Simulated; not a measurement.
# Ti (Titanium) (101): surface energy and levels, part 2 of 2

This session takes Ti (Titanium) and sets out to cut the (101) surface, relax it and get its surface energy and levels.

DFT PBE, scalar-relativistic, plane waves, PAW. Earlier steps stand in the parts before.

## (4) All atoms of the slab relaxed

File input.yaml:

```yaml
crystal:
  lattice:
    - [2.9385821062, 0.0, 0.0]
    - [-1.4692910531, 5.301218875, 0.0]
    - [0.0, 0.0, 19.8370176941]
  atoms:
    - { symbol: Ti, position: [0.7882387014, 0.5764774029, 0.3780810259] }
    - { symbol: Ti, position: [0.0574432546, 0.1148865091, 0.3968377911] }
    - { symbol: Ti, position: [0.4034660201, 0.8069320402, 0.4906216174] }
    - { symbol: Ti, position: [0.6726705732, 0.3453411464, 0.5093783826] }
    - { symbol: Ti, position: [0.0186933388, 0.0373866775, 0.6031622089] }
    - { symbol: Ti, position: [0.2878978919, 0.5757957838, 0.6219189741] }
basis:
  ecutwfc: 420
kpoints:
  mp_grid: { grid: [12, 7, 1] }
hamiltonian:
  xc: pbe
scf:
  occupations: { method: gaussian, width: 0.1 }
output:
  forces: true
  eigenvalues: true
  write_density: true
  write_potential: true
  elf: true
  volumetric_format: npy
relax:
  adjacent_minimum: "off"
  f_tol: 0.02
  max_steps: 60
efield:
  axis: 3
  dipole_correction: true
```

Run with:

```sh
dft run input.yaml --threads 1 --pin off --max-ram 2560MiB --backend cpu --events-out ev --progress --plain --runs-dir out
```

Output:

```text
Warning: crystal.symmetry: narrowed to the stabiliser of the k-point mesh — unitary ops 2 → 1; excluded 1 operation that carries a point of the 12×7×1 mesh (shift [0, 0, 0]) off the mesh (the run samples exactly the mesh kpoints.mp_grid names, as under crystal.symmetry.detect: false, and its converged state has the mesh's symmetry, not the crystal's; ε∞, the Born charges and the force constants of a linear response (`dielectric:` by the response, `phonons.method: dfpt`) are averaged over those of the crystal's operations that the state keeps within a tolerance, where `mesh_tensors`, `unaveraged_element` or `gamma_mean_max_change_ev_ang2` stands beside them; a row that `dielectric.field_direction` solves alone is averaged likewise, with nothing beside; a Γ-centred mesh of equal divisions is mapped onto itself by every operation and keeps the whole group, as does a half-shifted one under kpoints.further_shifts: images)
Warning: RAYON_NUM_THREADS=1 ignored (pool sized by the plan → 1); use --threads N
Engine: dft, x86_64-unknown-linux-gnu
Pseudopotentials: kind: paw
Pseudopotential: Ti, paw, valence charge 12, recommended cutoff 420 eV (normal), Ti.paw
Functional definition: PBE
  parameter kappa = 0.804
  parameter beta = 0.06672455060314922
  exchange = pbe_x(kappa = kappa, mu = beta*pi^2/3)
  correlation = pbe_c(beta = beta)
Crystal: 6 atoms, lattice volume = 309.022 Å³
Basis set: ecut = 420 eV, 6043 PW (Γ), exchange–correlation on 40×80×270 points (8 copies of the dense FFT grid, shifted against one another)
Bands: 44, of which v1, the nominal top of the filled ones, is band 36 counted from 1 (35 counted from 0)
Symmetry: 1 space group operations
k-points: 43 of 84 (time reversal used)
Non-local potential: Ti, projectors of the file, l = 0: 3, l = 1: 2, l = 2: 3, l = 3: 1
PAW form: soft (Blöchl's): semilocal exchange-correlation on the pseudo side does not see the compensation charge
PAW one-centre angular grid: Ti, 590 points (default); XC on 64 Gauss nodes
Initial density: superposition of atomic densities (neutral atoms: chi_scale 0, normalization atom), corrected by the library's trained network
Initial wavefunctions: pseudopotential atomic-orbital guess
Functional: x = pbe(κ = 0.804, μ = 0.2195149727645171), c = pbe(β = 0.06672455060314922)
SCF iter   1: F=—  HF=-14994.189628 eV  |F-HF|=—  |Δ(HF+E_count)|=         —  Δρ=8.35e-3  dr2=7.84e-1  ethr=1.77e-3  p=-0.000 e·Å  D=-2.28e-12 V/Å  ΔV_dip=0.00 eV  dr2_dipole=1.23e-11  V_vac-E_F(+/−)=3.85/3.84 eV  ⟨swp⟩=9.4  Hψ=9241  notcnv=0
efield: sawtooth ramp at fractional position 0.9500 (placed from the atoms, in the widest stretch of the axis that holds none; the zero of the levels goes with the place), width 0.1000; the density the first Hamiltonian is built on has a dipole p = -0.000 e·Å; the dipole correction subtracts the counter field D = -2.28e-12 V/Å, which shifts the + side's vacuum level by +0.00 eV against the − side's; the planar-averaged density in the ramp window peaks in size at 1.3e-4 e/Å³
preconditioner: auto → LDOS  [metal: Δε(μ)=0.002 eV  Ē_g=2.079 eV  σ=0.100 eV  W_gap=0.01  n_scr=34 (ndim 8)  ℏωp=10.3 eV  f_vac=0.556  D(μ)=12.35/eV (n_scr^D=100)  β→1.0]
SCF iter   2: F=—  HF=-14994.161023 eV  |F-HF|=—  |Δ(HF+E_count)|=   2.86e-2  Δρ=3.34e-3  dr2=1.13e-1  ethr=1.09e-3  p=-0.000 e·Å  D=-4.64e-6 V/Å  ΔV_dip=0.00 eV  dr2_dipole=1.06e-10  V_vac-E_F(+/−)=4.03/4.03 eV  ⟨swp⟩=2.3  Hψ=2614  notcnv=0  defer=39
SCF iter   3: F=—  HF=-14994.158825 eV  |F-HF|=—  |Δ(HF+E_count)|=   2.20e-3  Δρ=1.13e-3  dr2=8.82e-3  ethr=1.57e-4  p=0.000 e·Å  D=3.99e-6 V/Å  ΔV_dip=-0.00 eV  dr2_dipole=2.87e-8  V_vac-E_F(+/−)=4.01/4.01 eV  ⟨swp⟩=2.0  Hψ=2587  notcnv=0  defer=38
SCF iter   4: F=—  HF=-14994.158853 eV  |F-HF|=—  |Δ(HF+E_count)|=   2.84e-5  Δρ=3.18e-4  dr2=7.80e-4  ethr=1.23e-5  p=0.000 e·Å  D=1.83e-6 V/Å  ΔV_dip=-0.00 eV  dr2_dipole=2.60e-8  V_vac-E_F(+/−)=4.02/4.02 eV  ⟨swp⟩=2.0  Hψ=2355  notcnv=0  defer=36
SCF iter   5: F=—  HF=-14994.158885 eV  |F-HF|=—  |Δ(HF+E_count)|=   3.22e-5  Δρ=2.28e-4  dr2=4.45e-4  ethr=1.08e-6  p=0.000 e·Å  D=4.10e-6 V/Å  ΔV_dip=-0.00 eV  dr2_dipole=1.39e-9  V_vac-E_F(+/−)=4.01/4.01 eV  ⟨swp⟩=2.4  Hψ=2376  notcnv=0  defer=36
SCF iter   6: F=—  HF=-14994.158907 eV  |F-HF|=—  |Δ(HF+E_count)|=   2.16e-5  Δρ=5.84e-5  dr2=3.23e-5  ethr=6.18e-7  p=0.000 e·Å  D=3.21e-6 V/Å  ΔV_dip=-0.00 eV  dr2_dipole=9.47e-10  V_vac-E_F(+/−)=4.01/4.01 eV  ⟨swp⟩=2.0  Hψ=2105  notcnv=0  defer=36
SCF iter   7: F=-14994.158908 eV  HF=-14994.158912 eV  |F-HF|=4.05e-6  |Δ(HF+E_count)|=   4.85e-6  Δρ=3.09e-5  dr2=7.21e-6  ethr=1.39e-8  p=0.000 e·Å  D=2.49e-6 V/Å  ΔV_dip=-0.00 eV  dr2_dipole=5.42e-10  V_vac-E_F(+/−)=4.00/4.00 eV  ⟨swp⟩=23.1  Hψ=19569  notcnv=0
SCF 1 converged in 7 iterations: F = -14994.158908 eV  dr2 = 7.21e-6
relax step   1: F+E_penalty+E_count = -14994.15890781 eV  Δ(F+E_penalty+E_count) = +0.000e0 eV  max|allowed force component| = 4.760e-1 eV/Å  Δτ_max = 0.0000 Å  (7 SCF iters, dr2 threshold 1.00e-5 eV, accepted)
[... 13 lines left out ...]
relax step   2: F+E_penalty+E_count = -14994.21171984 eV  Δ(F+E_penalty+E_count) = -5.281e-2 eV  max|allowed force component| = 4.799e-1 eV/Å  Δτ_max = 0.1946 Å  (8 SCF iters, dr2 threshold 1.42e-5 eV, accepted)
[... 12 lines left out ...]
relax step   3: F+E_penalty+E_count = -14994.19079018 eV  Δ(F+E_penalty+E_count) = +2.093e-2 eV  max|allowed force component| = 4.353e-1 eV/Å  Δτ_max = 0.2000 Å  (8 SCF iters, dr2 threshold 1.44e-5 eV, rejected (line search))
[... 16 lines left out ...]
relax step   4: F+E_penalty+E_count = -14994.26518798 eV  Δ(F+E_penalty+E_count) = -5.347e-2 eV  max|allowed force component| = 9.228e-2 eV/Å  Δτ_max = 0.0998 Å  (11 SCF iters, accepted)
[... 10 lines left out ...]
relax step   5: F+E_penalty+E_count = -14994.26841004 eV  Δ(F+E_penalty+E_count) = -3.222e-3 eV  max|allowed force component| = 3.116e-2 eV/Å  Δτ_max = 0.0202 Å  (7 SCF iters, dr2 threshold 5.32e-7 eV, accepted)
[... 10 lines left out ...]
relax step   6: F+E_penalty+E_count = -14994.26901016 eV  Δ(F+E_penalty+E_count) = -6.001e-4 eV  max|allowed force component| = 1.460e-2 eV/Å  Δτ_max = 0.0083 Å  (7 SCF iters, accepted)
WARN: The output density's exchange-correlation potential varies sharply where the density is thin. Do not read a vacuum level from v_tot or v_xc, or from such a field of the output density. On a cell that repeats whose density bears no net charge and no dipole along the vacuum's axis use v_es (v_loc + v_h of the components); under efield.dipole_correction with no amplitude use v_es + v_field, which holds any external_charges[].barrier, or the levels of the report's work_function block, which leave it out; under a non-zero efield.amplitude the vacuum is tilted and has no level; on a cell that repeats and bears such a dipole with no correction it is tilted too, and efield.dipole_correction with no amplitude gives each side of its ramp a level where efield: is served; in a cell that repeats whose density bears a net charge (total_charge, or a fill off its count) it is curved and has none; of a slab under crystal.periodic whose density bears no net charge use v_es, which has a level on each side, short of where the two are joined; of another it falls or rises all the way out and has none; of a slab beside external_charges read slab_vacuum_level instead, which it has where they leave it neutral. The grid or the basis barely resolves most such structure, and the values can differ between equally converged runs; as a rule a tighter scf.convergence.dr2_threshold does not remove it. Where the density itself ripples (under the LDA too) a higher basis.ecutwfc lessens it. The files hold the spikes' plane waves up to the density's cutoff. Files: v_tot_of_output_density and the like, and their columns of v_z.tsv (output.write_potential); v_xc_of_output_density and the like, and their columns of v_comp_z.tsv (output.write_potential_components). Measured: with its Gaussian average of σ = 0.25 Å subtracted twice, the exchange-correlation potential is over 0.1 eV at 1979 of the grid points where the equally averaged density (valence and model cores) is under 1e-3 e/Å³, and 0.768 eV at the most among them, at an averaged density of 1.4e-7 e/Å³. The input density's (outcome.potential() and, of a run that writes arrays, v_tot and v_xc) is over 0.1 eV, so measured, at 2 points of its own thin density, 0.126 eV at the most. See output.write_potential in the manual, Limitations
SCF converged after 7 iterations
Free energy (F): -14994.269010 eV
Harris-Foulkes:  -14994.269010 eV  (|F-HF|=9.91e-9)
Internal energy: -14994.196001 eV  (E = F + TS)
E sigma→0 (E₀):  -14994.232506 eV
Entropy (-TS):   -0.073009 eV (-12.168 meV/atom)
Fermi energy:    2.047559 eV
Dipole field:    D = -0.000003 V/Å  (p = -0.000005 e·Å, saw-weighted, corrected)
Work function:   Φ+ = 3.9168 eV   Φ− = 3.9168 eV
Levels:          The Fermi level and band energies are counted from a zero that moves with the ramp; work functions are not
--- Per-component energies (eV) ---
  E_band       = -1756.415837
  E_kinetic    = 1630.890611
  E_local      = -51926.885779  (includes V_loc(G=0)·N_el)
  E_nonlocal   = 52.727942
  E_hartree    = 25120.294395
  E_xc         = -580.512317
  E_vxc        = -725.782356  (∫ρ·V_xc dr)
  E_paw        = -6287.114397  (= ΣΔE_a)
  E_vpaw       = -1027.935565  (= ΣTr[D̂ρ^β])
  E_aug_tail   = 0.000726  (compensation charges beyond the density's cutoff)
  E_efield     = 0.000000  (sawtooth field / dipole correction)
  E_vefield    = 0.000000  (∫n·V_field dr)
  E_ewald      = 16996.402818
  E_smearing   = -0.073009  (= −TS)
  E_closure    = -0.000000  (closes the sum)
  Σ components = -14994.269010   (vs F -14994.269010, Δ=0.00e0)
--- Forces (eV/Å), atoms counted from 1 ---
  atom   1  Ti     0.00052822    -0.00403459     0.00107588
  atom   2  Ti    -0.00050292     0.00563105    -0.00746385
  atom   3  Ti     0.00247693    -0.00550033    -0.01457492
  atom   4  Ti    -0.00247705     0.00549599     0.01459955
  atom   5  Ti     0.00050243    -0.00562385     0.00745368
  atom   6  Ti    -0.00052741     0.00403178    -0.00108526
  max |Σ_I F_I| component: 5.09e-6 eV/Å
--- Band table (eV; the first three rows and the last of 43) ---
  k-point 0: bands = ["-54.8184", "-54.8045", "-54.7114", "-54.7069", "-54.5459", "-54.4924", "-31.3226", "-31.3005", "-31.2531", "-31.2190", "-31.1298", "-31.0697", "-30.9041", "-30.9029", "-30.8938", "-30.7944", "-30.7917", "-30.7642", "-30.7288", "-30.6793", "-30.6642", "-30.6403", "-30.5686", "-30.5516", "-3.4712", "-1.9092", "-0.6517", "-0.3665", "-0.0913", "0.3542", "1.0674", "1.2248", "1.4803", "1.9797", "2.0262", "2.1503", "2.2172", "2.7177", "2.8070", "2.8426", "3.0221", "3.2668", "3.3376", "3.3745"]
[... 3 lines left out ...]
--- Relaxed structure (6 steps of the walk, 5 accepted, 0 SCFs on fresh bases) ---
  F+E_penalty+E_count = -14994.26901016 eV   max|allowed force component| = 1.460e-2 eV/Å
  atoms:
    - { symbol: Ti, position: [0.7903145609674178, 0.5790885505150437, 0.38260590040811676] }
    - { symbol: Ti, position: [0.06547577005841375, 0.1309773576726883, 0.4030373946141117] }
    - { symbol: Ti, position: [0.4006430652086021, 0.8004215030131095, 0.48814330523141464] }
    - { symbol: Ti, position: [0.6754933880657562, 0.3518513363052527, 0.5118564248865066] }
    - { symbol: Ti, position: [0.010660723101204096, 0.021295536609973256, 0.5969627842475983] }
    - { symbol: Ti, position: [0.28582227254860604, 0.5731852757839327, 0.6173941906122519] }
```

It took 5.6 min on 1 thread of Intel Xeon Platinum 8488C (Sapphire Rapids), shared host; peak memory 0.78 GiB.

Step by step:

| step | energy from step 1 (eV/cell) | largest force component (eV/Å) |
| --- | --- | --- |
| 1 | 0.0000 | 0.4760 |
| 2 | -0.0528 | 0.4799 |
| 3 | -0.0319 | 0.4353 |
| 4 | -0.1063 | 0.0923 |
| 5 | -0.1095 | 0.0312 |
| 6 | -0.1101 | 0.0146 |

Step 1 is the start. Step 3 was tried and not accepted.

From the log: work function 3.92 eV.

Plane-averaged electrostatic potential energy of an electron across the slab, counted from the Fermi level:

(z (Å), V (eV)): (1.76, 3.92), (2.06, 3.92), (2.35, 3.92), (2.64, 3.92), (3.23, 3.91), (3.53, 3.91), (3.82, 3.91), (4.11, 3.90), (4.41, 3.89), (4.70, 3.86), (5.00, 3.80), (5.58, 3.51), (5.88, 3.16), (6.17, 2.51), (6.47, 1.35), (6.76, -0.91), (7.05, -4.55), (7.35, -8.58), (7.93, -11.10), (8.23, -8.51), (8.52, -4.86), (8.82, -2.87), (9.11, -4.14), (9.40, -7.40), (9.70, -10.35), (10.29, -9.07), (10.58, -5.64), (10.87, -3.12), (11.17, -3.50), (11.46, -6.66), (11.76, -10.08), (12.05, -11.45), (12.64, -6.62), (12.93, -2.62), (13.22, 0.44), (13.52, 2.02), (13.81, 2.88), (14.11, 3.36), (14.40, 3.62), (14.99, 3.83), (15.28, 3.87), (15.58, 3.89), (15.87, 3.90), (16.16, 3.91), (16.46, 3.91), (16.75, 3.92), (17.34, 3.92), (17.63, 3.92), (17.93, 3.92), (18.22, 3.92)

Density in a lattice plane of the grid's cell (edges 2.94 and 19.84 Å, at 0.573 of the third edge), which holds Ti.

Ten even steps from ' ' (0.00 e/Å³) to '@' (7.64 e/Å³):
```
            
            
            
            
            
            
  ::--      
  ##@@::    
            
            
            
::      ##@@
        ::--
            
            
            
            
            
            
            
```
Columns run along the first of these edges and rows up along the second, over one cell in 6 and 20 even steps from the bottom left corner. Atoms in the plane (fractional): Ti at (0.79, 0.38), Ti at (0.29, 0.62).

ELF in the same plane.

Values, 12 rows by 6 columns:
```
0.00 0.00 0.00 0.00 0.00 0.00
0.00 0.00 0.00 0.00 0.00 0.00
0.03 0.02 0.02 0.03 0.05 0.05
0.08 0.15 0.22 0.08 0.23 0.38
0.13 0.41 0.51 0.22 0.26 0.41
0.20 0.21 0.22 0.20 0.19 0.19
0.21 0.27 0.44 0.15 0.41 0.50
0.07 0.24 0.41 0.09 0.15 0.21
0.03 0.05 0.06 0.04 0.02 0.02
0.00 0.00 0.00 0.00 0.00 0.00
0.00 0.00 0.00 0.00 0.00 0.00
0.00 0.00 0.00 0.00 0.00 0.00
```
Columns run along the first of these edges and rows up along the second, over one cell in 6 and 12 even steps from the bottom left corner. Atoms in the plane (fractional): Ti at (0.79, 0.38), Ti at (0.29, 0.62).

Both are smooth fields of the valence electrons: close to the nuclei they are not physical.

Maxima of ELF outside the ion cores: 0.80 outside the outer layer, 1.8 Å from Ti; 0.78 between the atoms, 2.0 Å from Ti.

## (5) Surface energy and levels of (101)

The surface energy is (E_slab − N·E_bulk) / 2A, with N = 6 atoms and A = 15.58 Å².

|  | as cut | relaxed |
| --- | --- | --- |
| surface energy, mean of both faces | 1.99 J/m² | 1.94 J/m² |
| work function | 4.00 eV | 3.92 eV |
| dipole along +c (e·Å/cell) | 0.000 | 0.000 |

How the layers moved (bottom to top):

```tsv
plane	atoms	spacing to the next, as cut (Å)	relaxed (Å)	change (%)	rumpling (Å)
1	Ti	0.372	0.405	+8.9	0.000
2	Ti	1.860	1.688	-9.3	0.000
3	Ti	0.372	0.470	+26.4	0.000
4	Ti	1.860	1.688	-9.3	0.000
5	Ti	0.372	0.405	+8.9	0.000
6	Ti				0.000
```

## (6) Summary of results

What follows sums up all 2 parts.

```
                                 quantity      value
surface energy, (101), cut with Ti on top  1.94 J/m²
 work function, (101), cut with Ti on top    3.92 eV
```

In words: On (101) the top spacing expands by 8.9 %, and relaxation gains 0.055 J/m² a face. Another spacing, gap 3 from the bottom, changes more, by +26.4 %. Inner planes relax by over 3 % too, so the slab is too thin to hold a bulk-like region.
